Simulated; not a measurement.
# Al2O3: symmetry broken, then relaxed, part 3 of 4

Aim: for Al2O3, relax the cell and break the symmetry and see whether a relaxation comes back.

DFT r2SCAN, scalar-relativistic, plane waves, PAW.

**4. Zero of the scan**

Input file input.yaml:

```yaml
crystal:
  lattice:
    - [2.9858669042, 0.0, 0.0]
    - [-1.4929334521, 2.5858365914, 0.0]
    - [0.0, 0.0, 7.600196801]
  atoms:
    - { symbol: Al, position: [0.0, 0.0, 0.2809100435] }
    - { symbol: Al, position: [0.0, 0.0, 0.7190899565] }
    - { symbol: O, position: [0.3333333333, 0.6666666667, 0.2045247354] }
    - { symbol: O, position: [0.6666666667, 0.3333333333, 0.7954752646] }
    - { symbol: O, position: [0.0, 0.0, 0.5] }
basis:
  ecutwfc: 500
kpoints:
  mp_grid: { grid: [12, 12, 4] }
hamiltonian:
  xc: r2scan
scf:
  occupations: { method: gaussian, width: 0.05 }
output:
  forces: true
  stress: true
  eigenvalues: true
```

Launch:

```console
$ dft run input.yaml --threads 1 --pin off --max-ram 2560MiB --backend cpu --events-out ev --progress --plain --runs-dir out
```

Standard output:

```text
Warning: RAYON_NUM_THREADS=1 ignored (pool sized by the plan → 1); use --threads N
Engine: dft, aarch64-unknown-linux-gnu
Pseudopotentials: kind: paw
Pseudopotential: Al, paw, valence charge 3, recommended cutoff 500 eV (meta_gga), Al.paw
Pseudopotential: O, paw, valence charge 6, recommended cutoff 500 eV (meta_gga), O.paw
Functional definition: r2SCAN
  parameter k0 = 0.174
  parameter k1 = 0.065
  parameter a1 = 4.9479
  exchange = r2scan_x(k0 = k0, k1 = k1, a1 = a1)
  correlation = r2scan_c
Crystal: 5 atoms, lattice volume = 58.681 Å³
Basis set: ecut = 500 eV, 1515 PW (Γ), exchange–correlation on 96×96×240 points (64 copies of the dense FFT grid, shifted against one another)
Bands: 17, of which v1, the nominal top of the filled ones, is band 12 counted from 1 (11 counted from 0)
Symmetry: 12 space group operations
Space group: P-3m1 (ITA 164), of the structure as read, at distance tolerance 3.9e-5 Å
k-points: 69 of 576
Non-local potential: Al, projectors of the file, l = 0: 2, l = 1: 2, l = 2: 1
Non-local potential: O, projectors of the file, l = 0: 2, l = 1: 2, l = 2: 1
PAW form: soft (Blöchl's): semilocal exchange-correlation on the pseudo side does not see the compensation charge
PAW frozen core: Al, regenerated for the run's functional (the file was generated under x = pbe(κ = 0.804, μ = 0.2195149727645171), c = pbe(β = 0.06672455060314922))
PAW frozen core: O, regenerated for the run's functional (the file was generated under x = pbe(κ = 0.804, μ = 0.2195149727645171), c = pbe(β = 0.06672455060314922))
PAW one-centre angular grid: Al, 302 points (default); XC on 160 Gauss nodes
PAW one-centre angular grid: O, 302 points (default); XC on 160 Gauss nodes
Initial density: superposition of atomic densities (neutral atoms: chi_scale 0, normalization atom), corrected by the library's trained network
Initial wavefunctions: pseudopotential atomic-orbital guess
Functional: x = r2scan, c = r2scan; τ floored in thin density (d = 2e-4 eV/Å³)
SCF iter   1: F=—  HF=-2793.719197 eV  |F-HF|=—  |Δ(HF+E_count)|=         —  Δρ=6.63e-3  dr2=3.17e-2  dr2_τ=3.05e-1  ethr=1.77e-3  ⟨swp⟩=6.1  Hψ=6971  notcnv=0
preconditioner: auto → none  [insulator: Δε(μ)=3.360 eV  Ē_g=16.553 eV  σ=0.050 eV  W_gap=1.00  n_scr=4 (ndim 8)  ℏωp=23.7 eV  f_vac=0.059  D(μ)=0.00/eV (n_scr^D=0)  ε∞_Penn≈3.1]
SCF iter   2: F=—  HF=-2793.863135 eV  |F-HF|=—  |Δ(HF+E_count)|=   1.44e-1  Δρ=5.11e-3  dr2=7.00e-3  dr2_τ=1.44e-3  ethr=1.32e-4  ⟨swp⟩=2.9  Hψ=2974  notcnv=0  defer=69
SCF iter   3: F=—  HF=-2793.862147 eV  |F-HF|=—  |Δ(HF+E_count)|=   9.88e-4  Δρ=2.07e-3  dr2=1.67e-3  dr2_τ=2.42e-4  ethr=2.92e-5  ⟨swp⟩=2.0  Hψ=2039  notcnv=0
automatic band count: iteration 3 solves 16 bands in place of 17: the levels show a gap, and the empty bands left out lie too high to hold charge; the band table lists the bands solved (type scf.n_extra_bands for more)
SCF iter   4: F=—  HF=-2793.861822 eV  |F-HF|=—  |Δ(HF+E_count)|=   3.24e-4  Δρ=6.22e-4  dr2=2.15e-4  dr2_τ=4.43e-5  ethr=6.96e-6  ⟨swp⟩=2.1  Hψ=1767  notcnv=0
SCF iter   5: F=—  HF=-2793.861775 eV  |F-HF|=—  |Δ(HF+E_count)|=   4.68e-5  Δρ=1.29e-4  dr2=6.89e-6  dr2_τ=6.03e-7  ethr=8.96e-7  ⟨swp⟩=2.3  Hψ=2261  notcnv=0
SCF iter   6: F=—  HF=-2793.861775 eV  |F-HF|=—  |Δ(HF+E_count)|=   8.95e-7  Δρ=6.01e-5  dr2=2.38e-6  dr2_τ=1.07e-7  ethr=2.87e-8  ⟨swp⟩=2.1  Hψ=1863  notcnv=0
SCF iter   7: F=—  HF=-2793.861774 eV  |F-HF|=—  |Δ(HF+E_count)|=   2.53e-7  Δρ=2.32e-5  dr2=3.09e-7  dr2_τ=1.10e-8  ethr=9.93e-9  ⟨swp⟩=2.0  Hψ=1727  notcnv=0
SCF iter   8: F=-2793.861774 eV  HF=-2793.861774 eV  |F-HF|=4.66e-9  |Δ(HF+E_count)|=   9.52e-9  Δρ=5.20e-6  dr2=1.54e-8  dr2_τ=5.29e-10  ethr=4.17e-10  ⟨swp⟩=4.2  Hψ=3853  notcnv=0
SCF 1 converged in 8 iterations: F = -2793.861774 eV  dr2 = 1.54e-8
SCF converged after 8 iterations
Free energy (F): -2793.861774 eV
Harris-Foulkes:  -2793.861774 eV  (|F-HF|=4.66e-9)
Internal energy: -2793.861774 eV  (E = F + TS)
E sigma→0 (E₀):  -2793.861774 eV
Fermi energy:    6.366222 eV
--- Per-component energies (eV) ---
  E_band       = -72.824654
  E_kinetic    = 588.816621
  E_local      = -1357.457095  (includes V_loc(G=0)·N_el)
  E_nonlocal   = 161.172824
  E_hartree    = 508.402614
  E_xc         = -297.471723
  E_vxc        = -385.634585  (∫ρ·V_xc dr)
  E_paw        = -1428.746612  (= ΣΔE_a)
  E_vpaw       = -120.707075  (= ΣTr[D̂ρ^β])
  E_aug_tail   = 0.003240  (compensation charges beyond the density's cutoff)
  E_vtau       = 24.179774  (kinetic-family band-sum trace: ∫τ·v_τ [+ j·A + Jᵃ·Aᵃ] dr)
  E_ewald      = -968.365603
  E_core_change = -0.216039  (= ΣΔE_core)
  E_smearing   = -0.000000  (= −TS)
  E_closure    = -0.000000  (closes the sum)
  Σ components = -2793.861774   (vs F -2793.861774, Δ=0.00e0)
--- Forces (eV/Å), atoms counted from 1 ---
  atom   1  Al     0.00000000    -0.00000000    -0.00000936
  atom   2  Al     0.00000000     0.00000000     0.00000936
  atom   3  O      0.00000000     0.00000000     0.00135451
  atom   4  O      0.00000000    -0.00000000    -0.00135451
  atom   5  O      0.00000000    -0.00000000     0.00000000
  max |Σ_I F_I| component: 6.94e-17 eV/Å
--- Stress (GPa, compression-positive) ---
       -0.008836      -0.000000       0.000000
       -0.000000      -0.008836      -0.000000
        0.000000       0.000000      -0.025666
  P = ⅓ Tr σ = -0.0144 GPa (-0.144 kbar)
--- Band table (eV; the first three rows and the last of 69) ---
  k-point 0: bands = ["-16.0447", "-15.8690", "-13.1478", "-1.2221", "0.1021", "0.8553", "0.8553", "0.8658", "0.8658", "2.2587", "4.7955", "4.7955", "7.9354", "10.0310", "12.9796", "16.1382"]
  k-point 1: bands = ["-16.0217", "-15.8947", "-13.1439", "-1.3548", "0.4348", "0.8522", "0.8522", "0.8690", "0.8690", "1.9940", "4.7954", "4.7954", "8.2311", "9.6840", "13.3246", "15.1485"]
  k-point 2: bands = ["-15.9785", "-15.9405", "-13.1399", "-1.4590", "0.8500", "0.8500", "0.8713", "0.8713", "0.8857", "1.5859", "4.7953", "4.7953", "8.8293", "9.0477", "13.9976", "14.2636"]
  k-point 68: bands = ["-14.9804", "-14.9804", "-12.6313", "-1.9223", "-1.6065", "-1.6065", "-1.3340", "1.1113", "1.1472", "1.1472", "3.2344", "3.2344", "12.4801", "12.4801", "13.3193", "16.2557"]
```

Wall time 7.4 s (1 thread of Arm Neoverse V2, shared host); peak memory 0.49 GiB.

The reference gives a free energy of -2793.8618 eV, pressure -0.01 GPa, largest force 0.001 eV/Å and gap on the mesh 3.14 eV.

**5. Breaking the symmetry**

Cell sheared at random, sigma 0.01, atoms nudged by 0.01 Å. Displacements in the unstrained cell, with the mean shift removed:

```
atom  ux (Å)  uy (Å)  uz (Å)
 Al1   0.006  -0.007  -0.008
 Al2  -0.009   0.012   0.003
  O3  -0.005   0.004   0.003
  O4   0.007  -0.002  -0.018
  O5   0.001  -0.008   0.019
```

Strain (xx, yy, zz, yz, xz, xy; engineering shear): (0.0112, 0.0015, -0.0127, 0.0061, -0.0054, -0.0009).

**6. The disturbed cell, one point**

Input file input.yaml:

```yaml
crystal:
  lattice:
    - [3.0191899885, -0.0013103497, -0.0080538306]
    - [-1.5107297903, 2.5903943495, 0.0119590474]
    - [-0.0205001427, 0.0233138341, 7.5039062131]
  atoms:
    - { symbol: Al, position: [0.0006138894, -0.0025897781, 0.2798264626] }
    - { symbol: Al, position: [-0.0005473632, 0.0048295069, 0.7195066615] }
    - { symbol: O, position: [0.3325506491, 0.6682221846, 0.2049742073] }
    - { symbol: O, position: [0.6687763322, 0.3326577601, 0.7931327064] }
    - { symbol: O, position: [-0.0013935075, -0.0031196735, 0.5025599622] }
basis:
  ecutwfc: 500
kpoints:
  mp_grid: { grid: [12, 12, 4] }
hamiltonian:
  xc: r2scan
scf:
  occupations: { method: gaussian, width: 0.05 }
output:
  forces: true
  stress: true
  eigenvalues: true
```

Launch:

```console
$ dft run input.yaml --threads 1 --pin off --max-ram 2560MiB --backend cpu --events-out ev --progress --plain --runs-dir out
```

Standard output, shortened:

```text
Warning: RAYON_NUM_THREADS=1 ignored (pool sized by the plan → 1); use --threads N
[...]
Pseudopotentials: kind: paw
Pseudopotential: Al, paw, valence charge 3, recommended cutoff 500 eV (meta_gga), Al.paw
Pseudopotential: O, paw, valence charge 6, recommended cutoff 500 eV (meta_gga), O.paw
Functional definition: r2SCAN
[...]
Crystal: 5 atoms, lattice volume = 58.671 Å³
[...]
  atom   5  O      0.01111326    -0.00603313    -1.52122410
[...]
--- Stress (GPa, compression-positive) ---
       -2.876072      -0.212279      -0.385484
       -0.212314      -0.878065      -0.096619
       -0.385432      -0.096720       6.299865
  P = ⅓ Tr σ = 0.8486 GPa (8.486 kbar)
--- Band table (eV; the first three rows and the last of 292) ---
  k-point 0: bands = ["-16.0107", "-15.7497", "-13.1623", "-1.1509", "0.1899", "0.7246", "0.8036", "0.8904", "0.9959", "2.3370", "4.6829", "4.7204", "7.8865", "10.0067", "13.0226", "16.2091"]
[...]
```

Wall time 48 s (1 thread of Arm Neoverse V2, shared host); peak memory 0.71 GiB.

[end of part 3 of 4]
